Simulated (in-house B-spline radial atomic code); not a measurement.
# Er³⁷⁺: binding energies from hole states, part 2 of 2

Wanted: ΔSCF binding energies of Er³⁷⁺.

Calculated with an in-house B-spline radial atomic code; Dirac-Coulomb Hartree-Fock. Wanted: ΔSCF binding energies of Er³⁷⁺. The steps go on from the part before.

### Step 8. The 3p3/2 hole

Settings of the run:

```ini
Z = 68
electrons = 30.0
configuration = 1s2 2s2 2p6 3s2 3p-2 3p+3 3d10 4s2 4p1
hamiltonian = dirac
method = hf
spin_polarised = False
nucleus = fermi
rms_radius = 5.2516
mass_number = 166
atomic_mass = 165.930301067
speed_of_light = 137.035999084
```

Result record:

```text
status: converged
scf [iteration, energy, orbital gradient]:
  - [1, -12056.4639725, 6.66]
  - [2, -12148.4332764, 1.15]
  - [3, -12150.647783, 0.486]
  - [4, -12151.0395667, 0.205]
  - [5, -12151.1202203, 0.0324]
  - [6, -12151.1225543, 0.000239]
  - [7, -12151.1225544, 1.36e-05]
  - [8, -12151.1225544, 1.62e-07]
energy [hartree]: {"total": -12151.1225544, "kinetic": 13491.1331901, "nuclear": -27994.0034653, "coulomb": 2558.93463066, "exact_exchange": -207.186909874}
breit [hartree]: {"gaunt": 13.63886, "retardation": -1.395955, "frequency_dependence": -0.2021788}
qed [hartree]: {"self_energy": 10.17121, "uehling": -1.747552, "wichmann_kroll": 0.06085866}
recoil [hartree]: 0.02660738
total_with_corrections [hartree]: -12130.5707094
orbitals [hartree, bohr; first row names the columns]:
  - ["name", "occ", "eps", "<r>"]
  - ["1s1/2", 2.0, -2189.9766, 0.020364]
  - ["2s1/2", 2.0, -424.68485, 0.085603]
  - ["2p1/2", 2.0, -407.01257, 0.07136]
  - ["2p3/2", 4.0, -372.94411, 0.07863]
  - ["3s1/2", 2.0, -142.00054, 0.21966]
  - ["3p1/2", 2.0, -134.54125, 0.20956]
  - ["3p3/2", 3.0, -127.00746, 0.22175]
  - ["3d3/2", 4.0, -114.44321, 0.19476]
  - ["3d5/2", 6.0, -112.64827, 0.19857]
  - ["4s1/2", 2.0, -66.981631, 0.44335]
  - ["4p1/2", 0.33333, -64.143722, 0.44008]
  - ["4p3/2", 0.66667, -61.706166, 0.45809]
sum_r [bohr^k]: {"-1": 411.694, "1": 5.502106, "2": 1.56888}
energy_minus_base [hartree]: 123.229398
energy_minus_base_with_corrections [hartree]: 123.080147
```

Run time: 0.73 s. Hardware: 1 thread, shared host.

### Step 9. The 3d3/2 hole

Changes to the settings of step 8:

```diff
@@ -2,3 +2,3 @@
 electrons = 30.0
-configuration = 1s2 2s2 2p6 3s2 3p-2 3p+3 3d10 4s2 4p1
+configuration = 1s2 2s2 2p6 3s2 3p6 3d-3 3d+6 4s2 4p1
 hamiltonian = dirac
```

Result record:

```text
status: converged
scf [iteration, energy, orbital gradient]:
  - [1, -12072.0889608, 6.55]
  - [2, -12161.3678753, 1.13]
  - [3, -12163.4666992, 0.479]
  - [4, -12163.8399692, 0.203]
  - [5, -12163.9173387, 0.0306]
  - [6, -12163.9195197, 0.000185]
  - [7, -12163.9195198, 1.28e-05]
  - [8, -12163.9195198, 1.59e-07]
energy [hartree]: {"total": -12163.9195198, "kinetic": 13504.9367601, "nuclear": -28012.2456234, "coulomb": 2551.17381103, "exact_exchange": -207.784467519}
breit [hartree]: {"gaunt": 13.69785, "retardation": -1.412107, "frequency_dependence": -0.2118346}
qed [hartree]: {"self_energy": 10.18986, "uehling": -1.747621, "wichmann_kroll": 0.06086486}
recoil [hartree]: 0.02670676
total_with_corrections [hartree]: -12143.3158013
orbitals [hartree, bohr; first row names the columns]:
  - ["name", "occ", "eps", "<r>"]
  - ["1s1/2", 2.0, -2189.8923, 0.020366]
  - ["2s1/2", 2.0, -425.1009, 0.085606]
  - ["2p1/2", 2.0, -407.20768, 0.071345]
  - ["2p3/2", 4.0, -373.4509, 0.07856]
  - ["3s1/2", 2.0, -142.45399, 0.21942]
  - ["3p1/2", 2.0, -134.54905, 0.20947]
  - ["3p3/2", 4.0, -127.18997, 0.22164]
  - ["3d3/2", 3.0, -114.73321, 0.19441]
  - ["3d5/2", 6.0, -113.11383, 0.19823]
  - ["4s1/2", 2.0, -67.043653, 0.443]
  - ["4p1/2", 0.33333, -64.175107, 0.43983]
  - ["4p3/2", 0.66667, -61.795857, 0.45733]
sum_r [bohr^k]: {"-1": 411.9623, "1": 5.523307, "2": 1.578028}
energy_minus_base [hartree]: 110.432433
energy_minus_base_with_corrections [hartree]: 110.335055
```

Run time: 0.73 s. Hardware: 1 thread, shared host.

### Step 10. The 3d5/2 hole

Changes to the settings of step 9:

```diff
@@ -2,3 +2,3 @@
 electrons = 30.0
-configuration = 1s2 2s2 2p6 3s2 3p6 3d-3 3d+6 4s2 4p1
+configuration = 1s2 2s2 2p6 3s2 3p6 3d-4 3d+5 4s2 4p1
 hamiltonian = dirac
```

Result record:

```text
status: converged
scf [iteration, energy, orbital gradient]:
  - [1, -12073.6968919, 6.68]
  - [2, -12162.9923818, 1.1]
  - [3, -12165.0938239, 0.465]
  - [4, -12165.4674288, 0.196]
  - [5, -12165.5448508, 0.0302]
  - [6, -12165.5470344, 0.000235]
  - [7, -12165.5470345, 1.2e-05]
  - [8, -12165.5470345, 1.11e-07]
energy [hartree]: {"total": -12165.5470345, "kinetic": 13509.8490388, "nuclear": -28020.3120478, "coulomb": 2552.79690348, "exact_exchange": -207.880929017}
breit [hartree]: {"gaunt": 13.73228, "retardation": -1.412278, "frequency_dependence": -0.2108803}
qed [hartree]: {"self_energy": 10.1853, "uehling": -1.747577, "wichmann_kroll": 0.06086335}
recoil [hartree]: 0.02670225
total_with_corrections [hartree]: -12144.9126286
orbitals [hartree, bohr; first row names the columns]:
  - ["name", "occ", "eps", "<r>"]
  - ["1s1/2", 2.0, -2189.7714, 0.020366]
  - ["2s1/2", 2.0, -425.0108, 0.085611]
  - ["2p1/2", 2.0, -407.28855, 0.071387]
  - ["2p3/2", 4.0, -373.25278, 0.078544]
  - ["3s1/2", 2.0, -142.42566, 0.21945]
  - ["3p1/2", 2.0, -134.80658, 0.20936]
  - ["3p3/2", 4.0, -127.03068, 0.22176]
  - ["3d3/2", 4.0, -114.75053, 0.19443]
  - ["3d5/2", 5.0, -113.04673, 0.1983]
  - ["4s1/2", 2.0, -67.036653, 0.44304]
  - ["4p1/2", 0.33333, -64.190641, 0.43978]
  - ["4p3/2", 0.66667, -61.777772, 0.45743]
sum_r [bohr^k]: {"-1": 412.0809, "1": 5.520429, "2": 1.576929}
energy_minus_base [hartree]: 108.804918
energy_minus_base_with_corrections [hartree]: 108.738228
```

Run time: 0.73 s. Hardware: 1 thread, shared host.

### Step 11. The 4s hole

Changes to the settings of step 10:

```diff
@@ -2,3 +2,3 @@
 electrons = 30.0
-configuration = 1s2 2s2 2p6 3s2 3p6 3d-4 3d+5 4s2 4p1
+configuration = 1s2 2s2 2p6 3s2 3p6 3d10 4s1 4p1
 hamiltonian = dirac
```

Result record:

```text
status: converged
scf [iteration, energy, orbital gradient]:
  - [1, -12116.8569982, 6.56]
  - [2, -12206.7940808, 1.2]
  - [3, -12209.2316408, 0.505]
  - [4, -12209.6534017, 0.213]
  - [5, -12209.7374226, 0.0332]
  - [6, -12209.7401654, 0.000221]
  - [7, -12209.7401655, 6.52e-06]
  - [8, -12209.7401655, 9.27e-08]
energy [hartree]: {"total": -12209.7401655, "kinetic": 13544.7042515, "nuclear": -28150.0167352, "coulomb": 2607.98080811, "exact_exchange": -212.408489944}
breit [hartree]: {"gaunt": 13.76587, "retardation": -1.419164, "frequency_dependence": -0.2116007}
qed [hartree]: {"self_energy": 10.13932, "uehling": -1.739879, "wichmann_kroll": 0.060601}
recoil [hartree]: 0.02658212
total_with_corrections [hartree]: -12189.1184394
orbitals [hartree, bohr; first row names the columns]:
  - ["name", "occ", "eps", "<r>"]
  - ["1s1/2", 2.0, -2187.5165, 0.020365]
  - ["2s1/2", 2.0, -422.64872, 0.085662]
  - ["2p1/2", 2.0, -404.88129, 0.071407]
  - ["2p3/2", 4.0, -370.97134, 0.078603]
  - ["3s1/2", 2.0, -140.94724, 0.22061]
  - ["3p1/2", 2.0, -133.24272, 0.21039]
  - ["3p3/2", 4.0, -125.71282, 0.2228]
  - ["3d3/2", 4.0, -113.02805, 0.19579]
  - ["3d5/2", 6.0, -111.38369, 0.19969]
  - ["4s1/2", 1.0, -66.60699, 0.4454]
  - ["4p1/2", 0.33333, -63.510527, 0.44297]
  - ["4p3/2", 0.66667, -61.1502, 0.46082]
sum_r [bohr^k]: {"-1": 413.9882, "1": 5.304052, "2": 1.41927}
energy_minus_base [hartree]: 64.6117873
energy_minus_base_with_corrections [hartree]: 64.5324172
```

Run time: 0.74 s. Hardware: 1 thread, shared host.

### Step 12. The 4p hole

Changes to the settings of step 11:

```diff
@@ -2,3 +2,3 @@
 electrons = 30.0
-configuration = 1s2 2s2 2p6 3s2 3p6 3d10 4s1 4p1
+configuration = 1s2 2s2 2p6 3s2 3p6 3d10 4s2
 hamiltonian = dirac
```

Result record:

```text
status: converged
scf [iteration, energy, orbital gradient]:
  - [1, -12121.3402566, 6.57]
  - [2, -12211.5406273, 1.11]
  - [3, -12213.7008678, 0.467]
  - [4, -12214.0840822, 0.196]
  - [5, -12214.163328, 0.0317]
  - [6, -12214.1655771, 0.000186]
  - [7, -12214.1655771, 1.27e-05]
  - [8, -12214.1655771, 1.77e-07]
energy [hartree]: {"total": -12214.1655771, "kinetic": 13553.5669756, "nuclear": -28163.9857955, "coulomb": 2610.54739553, "exact_exchange": -214.294152683}
breit [hartree]: {"gaunt": 13.75142, "retardation": -1.414151, "frequency_dependence": -0.2093155}
qed [hartree]: {"self_energy": 10.1779, "uehling": -1.746616, "wichmann_kroll": 0.06082805}
recoil [hartree]: 0.02667671
total_with_corrections [hartree]: -12193.5188337
orbitals [hartree, bohr; first row names the columns]:
  - ["name", "occ", "eps", "<r>"]
  - ["1s1/2", 2.0, -2187.5387, 0.020365]
  - ["2s1/2", 2.0, -422.6767, 0.085646]
  - ["2p1/2", 2.0, -404.87135, 0.071407]
  - ["2p3/2", 4.0, -370.95923, 0.078602]
  - ["3s1/2", 2.0, -140.97817, 0.22032]
  - ["3p1/2", 2.0, -133.20399, 0.2104]
  - ["3p3/2", 4.0, -125.67469, 0.22283]
  - ["3d3/2", 4.0, -112.9979, 0.19579]
  - ["3d5/2", 6.0, -111.35363, 0.19969]
  - ["4s1/2", 2.0, -66.362726, 0.44588]
sum_r [bohr^k]: {"-1": 414.1937, "1": 5.295073, "2": 1.408738}
energy_minus_base [hartree]: 60.1863757
energy_minus_base_with_corrections [hartree]: 60.1320228
```

Run time: 0.58 s. Hardware: 1 thread, shared host.

### Step 13. What the holes cost

The summary covers parts 1 to 2.

| hole | ΔSCF (eV) | with Breit, QED, recoil (eV) | −ε of the parent (eV) | −ε less ΔSCF (eV) |
| --- | --- | --- | --- | --- |
| 1s | 59396.7 | 59133.0 | 59448.9 | 52.26 |
| 2s | 11410.6 | 11378.8 | 11430.7 | 20.13 |
| 2p1/2 | 10921.4 | 10890.3 | 10945.4 | 23.99 |
| 2p3/2 | 10001.4 | 9980.61 | 10023.1 | 21.73 |
| 3s | 3769.29 | 3762.50 | 3772.91 | 3.62 |
| 3p1/2 | 3556.99 | 3550.73 | 3561.25 | 4.26 |
| 3p3/2 | 3353.24 | 3349.18 | 3356.94 | 3.70 |
| 3d3/2 | 3005.02 | 3002.37 | 3010.12 | 5.10 |
| 3d5/2 | 2960.73 | 2958.92 | 2965.56 | 4.83 |
| 4s | 1758.18 | 1756.02 | 1758.50 | 0.33 |
| 4p | 1637.75 | 1636.28 | - | - |

Relaxation of the remaining electrons brings each binding energy under −ε, by 52.3 eV for 1s and 0.33 eV for 4s. The spin-orbit splitting of the 2p hole is 909.72 eV with those corrections. Two partly filled shells share a symmetry and can mix in the average, which may lower the energy, in these hole states: 2p1/2; 2p3/2; 3p1/2; 3p3/2. A dash stands where an open shell is averaged over j, so that no single parent level belongs to the hole. Values are for the free ion, measured from the vacuum level.
